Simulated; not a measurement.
**SiO2: debugging inputs**

This session on SiO2 sets out to alter the input in ways that users do by mistake, and trace each outcome to its cause.

Program: an electronic-structure code. Level of theory: DFT PBE, scalar-relativistic, plane waves, PAW for the base; runs at other levels say so in their headings and inputs. These are calculated values, not measurements.

2 further runs of the same task are left out: 1 for a broken database entry, 1 set aside as unsound or not needed.

### Step 1. Starting point

Symmetry: C2, No. 5, monoclinic system. Conventional cell: a = 8.515 Å, b = 4.917 Å, c = 5.407 Å, α = 90.00°, β = 90.00°, γ = 90.00°. Si (site symmetry 1) has 4 O at 1.60 to 1.62 Å as nearest neighbours. Si (site symmetry 2) has 4 O at 1.61 Å as nearest neighbours. O (site symmetry 1) is surrounded by 2 Si at 1.60 to 1.61 Å. O (site symmetry 1) is surrounded by 2 Si at 1.61 Å. Around O (site symmetry 1) lie 2 Si at 1.61 to 1.62 Å.

Cell or atoms stand a little off a more symmetric structure (P3_121 at a tolerance of 0.3 Å), so results at this geometry aren't those of that ideal crystal.

Structure file:

```
Si O
1.0
     4.25738   -2.45850    0.00000
     4.25738    2.45850    0.00000
     0.00000    0.00000    5.40700
Si O
3 6
Direct
  0.47010 0.00000 0.16670
  0.52995 0.47005 0.50000
  0.00000 0.52990 0.83330
  0.26710 0.58610 0.71470
  0.85360 0.41370 0.61930
  0.58630 0.14640 0.38070
  0.14600 0.26790 0.04930
  0.41390 0.73290 0.28530
  0.73210 0.85400 0.95070
```

Source of the structure: the Crystallography Open Database. It is taken as it stands there.

### Step 2. The base input

Contents of input.yaml:

```yaml
crystal:
  lattice:
    - [4.2573816869, -2.4585013378, 0.0]
    - [4.2573816869, 2.4585013378, 0.0]
    - [0.0, 0.0, 5.407]
  atoms:
    - { symbol: Si, position: [0.4701, 0.0, 0.1667] }
    - { symbol: Si, position: [0.52995, 0.47005, 0.5] }
    - { symbol: Si, position: [0.0, 0.5299, 0.8333] }
    - { symbol: O, position: [0.2671, 0.5861, 0.7147] }
    - { symbol: O, position: [0.8536, 0.4137, 0.6193] }
    - { symbol: O, position: [0.5863, 0.1464, 0.3807] }
    - { symbol: O, position: [0.146, 0.2679, 0.0493] }
    - { symbol: O, position: [0.4139, 0.7329, 0.2853] }
    - { symbol: O, position: [0.7321, 0.854, 0.9507] }
basis:
  ecutwfc: 420
kpoints:
  mp_grid: { grid: [6, 6, 4] }
hamiltonian:
  xc: pbe
scf:
  occupations: { method: gaussian, width: 0.02 }
output:
  forces: true
  stress: true
  eigenvalues: true
  populations: true
```

It was run beforehand and gave: -591.3469 eV/atom at zero smearing, pressure 6.99 GPa, largest force 0.414 eV/Å, gap on the mesh 5.99 eV, in 6 SCF cycles and 20 s.

Besides its fault, a trial may differ from the base in small things (no populations, a cap on cycles, a coarser mesh, a wider smearing) that keep it short.

### Step 3. Trial 1: an altered input

Changes to input.yaml since step 2:

```diff
@@ -21,2 +21,3 @@
   xc: pbe
+  hubbard: { sites: [{ species: O, l: d, u_eff: 4.0 }] }
 scf:
@@ -27,2 +28 @@
   eigenvalues: true
-  populations: true
```

Run with:

```bash
$ dft run input.yaml --threads 2 --pin off --max-ram 5120MiB --backend cpu --events-out ev --progress --plain --runs-dir out
```

Standard output:

```text
Error: inconsistent input (hamiltonian.hubbard.sites[].l, hamiltonian.hubbard.sites[].shell): the file of O doesn't list 3d, and it can't be added: PBE doesn't bind the shell 3d of the free atom, whose level lies at +0.76 eV. Type an atom or ion with it (hamiltonian.pseudopotentials.projection_atoms), take another file or name another shell
```

Run time: 0.24 s. Hardware: 2 threads of Intel Xeon at 2.50GHz (Skylake/Cascade Lake), shared host; peak memory 0.085 GiB.

Cause: The program refused the input before any cycle. The fault is a Hubbard U on a shell that the atom lacks. The term needs an orbital to project on. Remedy: the entry removed.

### Step 4. Trial 2: an altered input

Changes to input.yaml since step 2:

```diff
@@ -16,3 +16,3 @@
 basis:
-  ecutwfc: 420
+  ecutwfc: 60
 kpoints:
@@ -23,2 +23,3 @@
   occupations: { method: gaussian, width: 0.02 }
+  max_iter: 58
 output:
@@ -27,2 +28 @@
   eigenvalues: true
-  populations: true
```

Run with:

```bash
$ dft run input.yaml --threads 2 --pin off --max-ram 5120MiB --backend cpu --events-out ev --progress --plain --runs-dir out
```

Standard output:

```text
Warning: basis.ecutwfc = 60 eV is below the records' recommended 420 eV, and the density's cutoff is lower with it unless basis.ecutrho_ratio is high enough to keep the records' density cutoff: compare with a run at a higher cutoff
Warning: RAYON_NUM_THREADS=2 ignored (pool sized by the plan → 2); use --threads N
Engine: dft, x86_64-unknown-linux-gnu
Pseudopotentials: kind: paw
Pseudopotential: Si, paw, valence charge 4, recommended cutoff 420 eV (normal), Si.paw
Pseudopotential: O, paw, valence charge 6, recommended cutoff 420 eV (normal), O.paw
Functional definition: PBE
  parameter kappa = 0.804
  parameter beta = 0.06672455060314922
  exchange = pbe_x(kappa = kappa, mu = beta*pi^2/3)
  correlation = pbe_c(beta = beta)
Crystal: 9 atoms, lattice volume = 113.188 Å³
Basis set: ecut = 60 eV, 121 PW (Γ), exchange–correlation on 30×30×30 points (8 copies of the dense FFT grid, shifted against one another)
Bands: 33, of which v1, the nominal top of the filled ones, is band 24 counted from 1 (23 counted from 0)
Symmetry: 2 space group operations
Space group: C2 (ITA 5), of the structure as read, at distance tolerance 4.8e-5 Å
k-points: 47 of 144 (time reversal used)
Non-local potential: Si, projectors of the file, l = 0: 2, l = 1: 2, l = 2: 2
Non-local potential: O, projectors of the file, l = 0: 2, l = 1: 2, l = 2: 1
PAW form: soft (Blöchl's): semilocal exchange-correlation on the pseudo side does not see the compensation charge
PAW one-centre angular grid: Si, 110 points (default); XC on 64 Gauss nodes
PAW one-centre angular grid: O, 110 points (default); XC on 64 Gauss nodes
Initial density: superposition of atomic densities (neutral atoms: chi_scale 0, normalization atom), corrected by the library's trained network
Initial wavefunctions: pseudopotential atomic-orbital guess
Functional: x = pbe(κ = 0.804, μ = 0.2195149727645171), c = pbe(β = 0.06672455060314922)
SCF iter   1: F=—  HF=-5012.950935 eV  |F-HF|=—  |Δ(HF+E_count)|=         —  Δρ=6.96e-1  dr2=4.15e2  ethr=1.77e-3  ⟨swp⟩=1.0  Hψ=5619  notcnv=0
preconditioner: auto → LDOS  [metal: Δε(μ)=0.018 eV  Ē_g=9.980 eV  σ=0.020 eV  W_gap=0.47  n_scr=22 (ndim 8)  ℏωp=20.9 eV  f_vac=0.164  D(μ)=2.72/eV (n_scr^D=20)  β→1.0]
SCF iter   2: F=—  HF=-4736.499347 eV  |F-HF|=—  |Δ(HF+E_count)|=    2.76e2  Δρ=6.69e-2  dr2=5.74e0  ethr=1.77e-3  ⟨swp⟩=4.0  Hψ=4944  notcnv=0  defer=145
preconditioner: auto → Resta (q_TF=auto, 2.365 Å⁻¹)  ε∞=3.4  [insulator: Δε(μ)=0.039 eV  Ē_g=13.444 eV  σ=0.020 eV  W_gap=0.83  n_scr=22 (ndim 8)  ℏωp=20.9 eV  f_vac=0.156  D(μ)=0.30/eV (n_scr^D=0)  ε∞_Penn≈3.4  vacuum switching on, ρ_ref=1.3e-2 e/Å³  β→0.5]
SCF iter   3: F=—  HF=-4734.619120 eV  |F-HF|=—  |Δ(HF+E_count)|=    1.88e0  Δρ=2.09e-2  dr2=5.66e-1  ethr=1.77e-3  ⟨swp⟩=2.0  Hψ=3163  notcnv=0  defer=128
automatic band count: iteration 3 solves 32 bands in place of 33: the levels show a gap, and the empty bands left out lie too high to hold charge; the band table lists the bands solved (type scf.n_extra_bands for more)
SCF iter   4: F=—  HF=-4734.727720 eV  |F-HF|=—  |Δ(HF+E_count)|=   1.09e-1  Δρ=2.49e-3  dr2=9.21e-3  ethr=1.18e-3  ⟨swp⟩=2.4  Hψ=2293  notcnv=0  defer=81
automatic band count: iteration 4 solves 31 bands in place of 32: the levels show a gap, and the empty bands left out lie too high to hold charge; the band table lists the bands solved (type scf.n_extra_bands for more)
SCF iter   5: F=—  HF=-4734.723564 eV  |F-HF|=—  |Δ(HF+E_count)|=   4.16e-3  Δρ=3.57e-4  dr2=1.83e-4  ethr=1.92e-5  ⟨swp⟩=2.6  Hψ=2625  notcnv=0  defer=87
SCF iter   6: F=—  HF=-4734.723542 eV  |F-HF|=—  |Δ(HF+E_count)|=   2.26e-5  Δρ=5.54e-5  dr2=5.72e-6  ethr=3.82e-7  ⟨swp⟩=2.4  Hψ=2411  notcnv=0  defer=87
SCF iter   7: F=—  HF=-4734.654261 eV  |F-HF|=—  |Δ(HF+E_count)|=   6.93e-2  Δρ=9.34e-5  dr2=7.91e-6  ethr=1.19e-8  ⟨swp⟩=3.0  Hψ=3354  notcnv=0  defer=87
SCF iter   8: F=—  HF=-4734.654260 eV  |F-HF|=—  |Δ(HF+E_count)|=   1.38e-6  Δρ=5.36e-5  dr2=2.51e-6  ethr=1.19e-8  ⟨swp⟩=1.0  Hψ=1372  notcnv=0  defer=87
SCF iter   9: F=-4734.654259 eV  HF=-4734.654259 eV  |F-HF|=2.43e-8  |Δ(HF+E_count)|=   4.75e-7  Δρ=7.59e-6  dr2=5.43e-8  ethr=2.08e-10  ⟨swp⟩=10.7  Hψ=7223  notcnv=0
SCF 1 converged in 9 iterations: F = -4734.654259 eV  dr2 = 5.43e-8
SCF converged after 9 iterations
Free energy (F): -4734.654259 eV
Harris-Foulkes:  -4734.654259 eV  (|F-HF|=2.43e-8)
Internal energy: -4734.654259 eV  (E = F + TS)
E sigma→0 (E₀):  -4734.654259 eV
Fermi energy:    8.906958 eV
--- Per-component energies (eV) ---
  E_band       = -257.749676
  E_kinetic    = 1024.403037
  E_local      = -1488.745951  (includes V_loc(G=0)·N_el)
  E_nonlocal   = 171.384084
  E_hartree    = 392.633461
  E_xc         = -617.558295
  E_vxc        = -718.759161  (∫ρ·V_xc dr)
  E_paw        = -2326.659085  (= ΣΔE_a)
  E_vpaw       = -31.307619  (= ΣTr[D̂ρ^β])
  E_aug_tail   = 0.007923  (compensation charges beyond the density's cutoff)
  E_ewald      = -1890.119432
  E_smearing   = -0.000000  (= −TS)
  E_closure    = -0.000000  (closes the sum)
  Σ components = -4734.654259   (vs F -4734.654259, Δ=0.00e0)
--- Forces (eV/Å), atoms counted from 1 ---
  atom   1  Si     1.59605415    -1.23161247    -0.57856197
  atom   2  Si     0.00000000     1.69077143    -0.00000000
  atom   3  Si    -1.59605415    -1.23161247     0.57856197
  atom   4  O     10.22719365     5.24116785     5.77549806
  atom   5  O      0.01723899   -11.22620112    -6.15388921
  atom   6  O     -0.01723899   -11.22620112     6.15388921
  atom   7  O     -9.50917765     6.37121603     5.80518636
  atom   8  O    -10.22719365     5.24116785    -5.77549806
  atom   9  O      9.50917765     6.37121603    -5.80518636
  max |Σ_I F_I| component: 8.80e-5 eV/Å
--- Stress (GPa, compression-positive) ---
      162.503589      -0.000000       0.527777
       -0.000000     161.121395      -0.000000
        0.527815      -0.000000     167.321644
  P = ⅓ Tr σ = 163.6489 GPa (1636.489 kbar)
--- Band table (eV; the first three rows and the last of 47) ---
  k-point 0: bands = ["-29.0923", "-28.4194", "-27.7643", "-27.7406", "-26.8406", "-26.8010", "-4.4007", "-4.3686", "-1.8543", "-1.1359", "-1.1219", "-0.8313", "1.3499", "1.3529", "3.2438", "3.4289", "3.7301", "4.0520", "4.0662", "4.6305", "4.9382", "4.9593", "7.0422", "7.0821", "9.1019", "14.2570", "14.2700", "15.1001", "15.1560", "16.7379", "18.5069"]
  k-point 1: bands = ["-28.7103", "-28.0352", "-27.6316", "-26.8892", "-26.3499", "-25.6557", "-4.5147", "-2.8794", "-1.4893", "-1.0470", "-0.5776", "-0.4888", "1.2262", "2.5507", "3.3958", "3.5888", "3.8409", "4.2488", "4.4425", "4.7191", "4.9499", "5.2335", "7.7142", "8.5765", "10.4836", "13.3370", "14.0199", "15.6713", "16.7248", "16.8998", "17.5299"]
  k-point 2: bands = ["-29.0371", "-29.0147", "-27.8425", "-27.8298", "-27.7630", "-27.3382", "-5.7865", "-3.0959", "-3.0701", "-1.4970", "-1.4682", "-0.2212", "1.7962", "1.8024", "2.4223", "2.5928", "2.5949", "3.1572", "3.6678", "3.6720", "4.2879", "6.2603", "6.7892", "6.8087", "12.9690", "12.9891", "13.2312", "14.3039", "14.3423", "16.0431", "17.4360"]
  k-point 46: bands = ["-29.4414", "-28.7515", "-28.2910", "-27.7680", "-27.4088", "-27.2801", "-4.6504", "-3.5798", "-2.8629", "-1.3760", "-1.0077", "-0.8344", "0.8245", "1.2207", "1.6729", "2.8750", "3.2481", "3.8346", "4.4303", "4.8460", "4.9146", "5.4715", "5.5238", "6.3884", "11.8269", "13.7780", "15.0284", "15.1659", "15.7993", "16.2799", "16.4844"]
```

It took 3.4 s on 2 threads of Intel Xeon at 2.50GHz (Skylake/Cascade Lake), shared host; peak memory 0.3 GiB.

**Diagnosis.** The run ends without an error, yet its numbers are not those of the crystal and state that were meant. The fault is a cutoff meant in rydberg typed as eV. A bare number is read in eV; 1 Ry is 13.606 eV. It gives an energy at zero smearing 65.27 eV per atom above the sound run's, a pressure of 163.6 GPa against 7.0, a largest force of 12.86 eV/Å against 0.41 and a gap of 0.39 eV against 5.99 eV. Remedy: a cutoff in eV, here the recommended one.

### Step 5. Trial 3: the input is changed

Changes to input.yaml since step 2:

```diff
@@ -16,3 +16,3 @@
 basis:
-  ecutwfc: 420
+  ecutwfc: 130
 kpoints:
@@ -23,2 +23,3 @@
   occupations: { method: gaussian, width: 0.02 }
+  max_iter: 70
 output:
@@ -27,2 +28 @@
   eigenvalues: true
-  populations: true
```

Run with:

```bash
$ dft run input.yaml --threads 2 --pin off --max-ram 5120MiB --backend cpu --events-out ev --progress --plain --runs-dir out
```

Standard output:

```text
Warning: basis.ecutwfc = 130 eV is below the records' recommended 420 eV, and the density's cutoff is lower with it unless basis.ecutrho_ratio is high enough to keep the records' density cutoff: compare with a run at a higher cutoff
Warning: RAYON_NUM_THREADS=2 ignored (pool sized by the plan → 2); use --threads N
Engine: dft, x86_64-unknown-linux-gnu
Pseudopotentials: kind: paw
Pseudopotential: Si, paw, valence charge 4, recommended cutoff 420 eV (normal), Si.paw
Pseudopotential: O, paw, valence charge 6, recommended cutoff 420 eV (normal), O.paw
Functional definition: PBE
  parameter kappa = 0.804
  parameter beta = 0.06672455060314922
  exchange = pbe_x(kappa = kappa, mu = beta*pi^2/3)
  correlation = pbe_c(beta = beta)
Crystal: 9 atoms, lattice volume = 113.188 Å³
Basis set: ecut = 130 eV, 389 PW (Γ), exchange–correlation on 40×40×48 points (8 copies of the dense FFT grid, shifted against one another)
Bands: 33, of which v1, the nominal top of the filled ones, is band 24 counted from 1 (23 counted from 0)
Symmetry: 2 space group operations
Space group: C2 (ITA 5), of the structure as read, at distance tolerance 4.8e-5 Å
k-points: 47 of 144 (time reversal used)
Non-local potential: Si, projectors of the file, l = 0: 2, l = 1: 2, l = 2: 2
Non-local potential: O, projectors of the file, l = 0: 2, l = 1: 2, l = 2: 1
PAW form: soft (Blöchl's): semilocal exchange-correlation on the pseudo side does not see the compensation charge
PAW one-centre angular grid: Si, 110 points (default); XC on 64 Gauss nodes
PAW one-centre angular grid: O, 110 points (default); XC on 64 Gauss nodes
Initial density: superposition of atomic densities (neutral atoms: chi_scale 0, normalization atom), corrected by the library's trained network
Initial wavefunctions: pseudopotential atomic-orbital guess
Functional: x = pbe(κ = 0.804, μ = 0.2195149727645171), c = pbe(β = 0.06672455060314922)
SCF iter   1: F=—  HF=-5191.214699 eV  |F-HF|=—  |Δ(HF+E_count)|=         —  Δρ=3.85e-1  dr2=8.97e1  ethr=1.77e-3  ⟨swp⟩=7.0  Hψ=7856  notcnv=0  defer=3
preconditioner: auto → Resta (q_TF=auto, 2.365 Å⁻¹)  ε∞=3.4  [insulator: Δε(μ)=1.275 eV  Ē_g=15.750 eV  σ=0.020 eV  W_gap=1.00  n_scr=22 (ndim 8)  ℏωp=24.2 eV  f_vac=0.106  D(μ)=0.00/eV (n_scr^D=0)  ε∞_Penn≈3.4]
SCF iter   2: F=—  HF=-5152.859390 eV  |F-HF|=—  |Δ(HF+E_count)|=    3.84e1  Δρ=1.47e-1  dr2=8.65e0  ethr=1.77e-3  ⟨swp⟩=4.0  Hψ=4741  notcnv=0  defer=154
SCF iter   3: F=—  HF=-5148.945652 eV  |F-HF|=—  |Δ(HF+E_count)|=    3.91e0  Δρ=3.34e-2  dr2=4.31e-1  ethr=1.77e-3  ⟨swp⟩=3.0  Hψ=3439  notcnv=0  defer=122
automatic band count: iteration 3 solves 32 bands in place of 33: the levels show a gap, and the empty bands left out lie too high to hold charge; the band table lists the bands solved (type scf.n_extra_bands for more)
SCF iter   4: F=—  HF=-5148.826808 eV  |F-HF|=—  |Δ(HF+E_count)|=   1.19e-1  Δρ=2.80e-3  dr2=8.22e-3  ethr=8.97e-4  ⟨swp⟩=3.0  Hψ=2480  notcnv=0  defer=75
automatic band count: iteration 4 solves 31 bands in place of 32: the levels show a gap, and the empty bands left out lie too high to hold charge; the band table lists the bands solved (type scf.n_extra_bands for more)
SCF iter   5: F=—  HF=-5148.825443 eV  |F-HF|=—  |Δ(HF+E_count)|=   1.36e-3  Δρ=2.72e-4  dr2=4.09e-5  ethr=1.71e-5  ⟨swp⟩=2.0  Hψ=2484  notcnv=0  defer=75
SCF iter   6: F=—  HF=-5148.824928 eV  |F-HF|=—  |Δ(HF+E_count)|=   5.15e-4  Δρ=4.44e-5  dr2=1.79e-6  ethr=8.52e-8  ⟨swp⟩=2.0  Hψ=2582  notcnv=0  defer=75
SCF iter   7: F=—  HF=-5148.824930 eV  |F-HF|=—  |Δ(HF+E_count)|=   1.83e-6  Δρ=8.77e-6  dr2=1.00e-7  ethr=2.08e-10  ⟨swp⟩=11.7  Hψ=7577  notcnv=0
SCF iter   8: F=-5148.824930 eV  HF=-5148.824930 eV  |F-HF|=6.00e-10  |Δ(HF+E_count)|=   2.90e-8  Δρ=2.70e-6  dr2=9.24e-9  ethr=2.08e-10  ⟨swp⟩=4.0  Hψ=4734  notcnv=0
SCF 1 converged in 8 iterations: F = -5148.824930 eV  dr2 = 9.24e-9
SCF converged after 8 iterations
Free energy (F): -5148.824930 eV
Harris-Foulkes:  -5148.824930 eV  (|F-HF|=6.00e-10)
Internal energy: -5148.824930 eV  (E = F + TS)
E sigma→0 (E₀):  -5148.824930 eV
Fermi energy:    5.369667 eV
--- Per-component energies (eV) ---
  E_band       = -250.276955
  E_kinetic    = 1311.060841
  E_local      = -2532.823015  (includes V_loc(G=0)·N_el)
  E_nonlocal   = 177.477191
  E_hartree    = 846.404551
  E_xc         = -672.880543
  E_vxc        = -789.902443  (∫ρ·V_xc dr)
  E_paw        = -2388.146083  (= ΣΔE_a)
  E_vpaw       = -109.101733  (= ΣTr[D̂ρ^β])
  E_aug_tail   = 0.201560  (compensation charges beyond the density's cutoff)
  E_ewald      = -1890.119432
  E_smearing   = -0.000000  (= −TS)
  E_closure    = 0.000000  (closes the sum)
  Σ components = -5148.824930   (vs F -5148.824930, Δ=0.00e0)
--- Forces (eV/Å), atoms counted from 1 ---
  atom   1  Si     0.46149622    -0.30421652    -0.16915452
  atom   2  Si     0.00000000     0.47010379    -0.00000000
  atom   3  Si    -0.46149622    -0.30421652     0.16915452
  atom   4  O      0.70318733     0.54807479     0.19635632
  atom   5  O     -0.38813731    -0.83222002    -0.40211653
  atom   6  O      0.38813731    -0.83222002     0.40211653
  atom   7  O     -0.81249769     0.35331078     0.11692485
  atom   8  O     -0.70318733     0.54807479    -0.19635632
  atom   9  O      0.81249769     0.35331078    -0.11692485
  max |Σ_I F_I| component: 1.85e-6 eV/Å
--- Stress (GPa, compression-positive) ---
        4.089163       0.000000       0.292713
        0.000000       3.531861      -0.000000
        0.292711      -0.000000       4.062349
  P = ⅓ Tr σ = 3.8945 GPa (38.945 kbar)
--- Band table (eV; the first three rows and the last of 47) ---
  k-point 0: bands = ["-21.3779", "-20.2297", "-20.2034", "-19.7657", "-19.7202", "-19.7006", "-5.6603", "-5.6308", "-3.3076", "-3.1581", "-2.8396", "-2.8218", "0.1161", "0.1339", "0.2643", "0.7487", "0.7592", "0.7722", "1.8338", "1.8975", "1.9978", "2.0007", "2.7668", "2.7710", "7.4035", "12.3610", "12.3649", "12.8761", "12.9106", "13.8405", "15.7322"]
  k-point 1: bands = ["-21.2254", "-20.5411", "-19.9209", "-19.7529", "-19.6732", "-19.5947", "-6.3048", "-4.6406", "-3.4011", "-3.1229", "-3.0223", "-2.1818", "-0.1781", "0.4671", "0.4881", "0.8915", "0.9734", "1.2460", "1.5141", "1.9664", "2.0255", "2.2423", "3.0365", "3.0720", "8.2961", "11.9285", "12.3405", "12.3837", "13.4760", "14.1531", "14.5873"]
  k-point 2: bands = ["-20.9670", "-20.9500", "-19.8016", "-19.7707", "-19.7535", "-19.5193", "-6.3635", "-3.7848", "-3.7492", "-3.2902", "-3.2723", "-2.2382", "-0.1444", "-0.1412", "0.5548", "1.1461", "1.1547", "1.5389", "1.8294", "1.8414", "1.9071", "2.4454", "2.4510", "3.2264", "10.1882", "10.1894", "12.0035", "12.7550", "12.7680", "14.3289", "15.0107"]
  k-point 46: bands = ["-20.8451", "-20.5671", "-20.2149", "-19.7540", "-19.6829", "-19.6723", "-5.7253", "-4.8143", "-3.9691", "-2.6129", "-2.5417", "-2.4402", "-0.4824", "-0.2031", "0.4033", "0.9623", "1.0864", "1.6221", "1.6933", "1.8950", "2.3239", "2.4422", "2.8683", "3.2061", "11.0354", "11.9516", "12.8541", "12.9111", "13.4450", "13.7078", "14.2899"]
```

Wall time 5.2 s (2 threads of Intel Xeon at 2.50GHz (Skylake/Cascade Lake), shared host); peak memory 0.34 GiB.

**Diagnosis.** The run finishes without an error. The fault is a cutoff far under the potentials' need. The plane waves can't represent the pseudo-wavefunctions. It gives an energy at zero smearing 19.26 eV per atom above the sound run's, a pressure of 3.9 GPa against 7.0, a largest force of 1.00 eV/Å against 0.41 and a gap of 4.07 eV against 5.99 eV. The cure is the recommended cutoff.

### Step 6. Trial 4

Changes to input.yaml since step 2:

```diff
@@ -20,3 +20,3 @@
 hamiltonian:
-  xc: pbe
+  xc: gga
 scf:
@@ -27,2 +27 @@
   eigenvalues: true
-  populations: true
```

Run with:

```bash
$ dft run input.yaml --threads 2 --pin off --max-ram 5120MiB --backend cpu --events-out ev --progress --plain --runs-dir out
```

Standard output:

```text
Error: YAML parse error: error: line 21 column 7: hamiltonian.xc: unknown variant `gga`, expected one of `lda`, `lda-pw`, `pw92`, `pbe`, `pbesol`, `rpbe`, `revpbe`, `blyp`, `pbe0`, `revpbe0`, `b3lyp`, `b3lyp5`, `hse06`, `wpbeh`, `hiss`, `lc_wpbe`, `cam_b3lyp`, `hf`, `r2scan`, `r2scanh`, `r2scan0`, `r2scan50`
  --> <input>:21:7
   |
19 |   mp_grid: { grid: [6, 6, 4] }
20 | hamiltonian:
21 |   xc: gga
   |       ^ hamiltonian.xc: unknown variant `gga`, expected one of `lda`, `lda-pw`, `pw92`, `pbe`, `pbesol`, `rpbe`, `revpbe`, `blyp`, `pbe0`, `revpbe0`, `b3lyp`, `b3lyp5`, `hse06`, `wpbeh`, `hiss`, `lc_wpbe`, `cam_b3lyp`, `hf`, `r2scan`, `r2scanh`, `r2scan0`, `r2scan50`
22 | scf:
23 |   occupations: { method: gaussian, width: 0.02 }
   |
```

It took 0.06 s on 2 threads of Intel Xeon at 2.50GHz (Skylake/Cascade Lake), shared host; peak memory 0.027 GiB.

What went wrong: The program refused the input before any cycle. The fault is a functional's name that the program doesn't know. The name isn't in the program's list. The cure is a listed name.

(Part 1 of 2 ends here.)
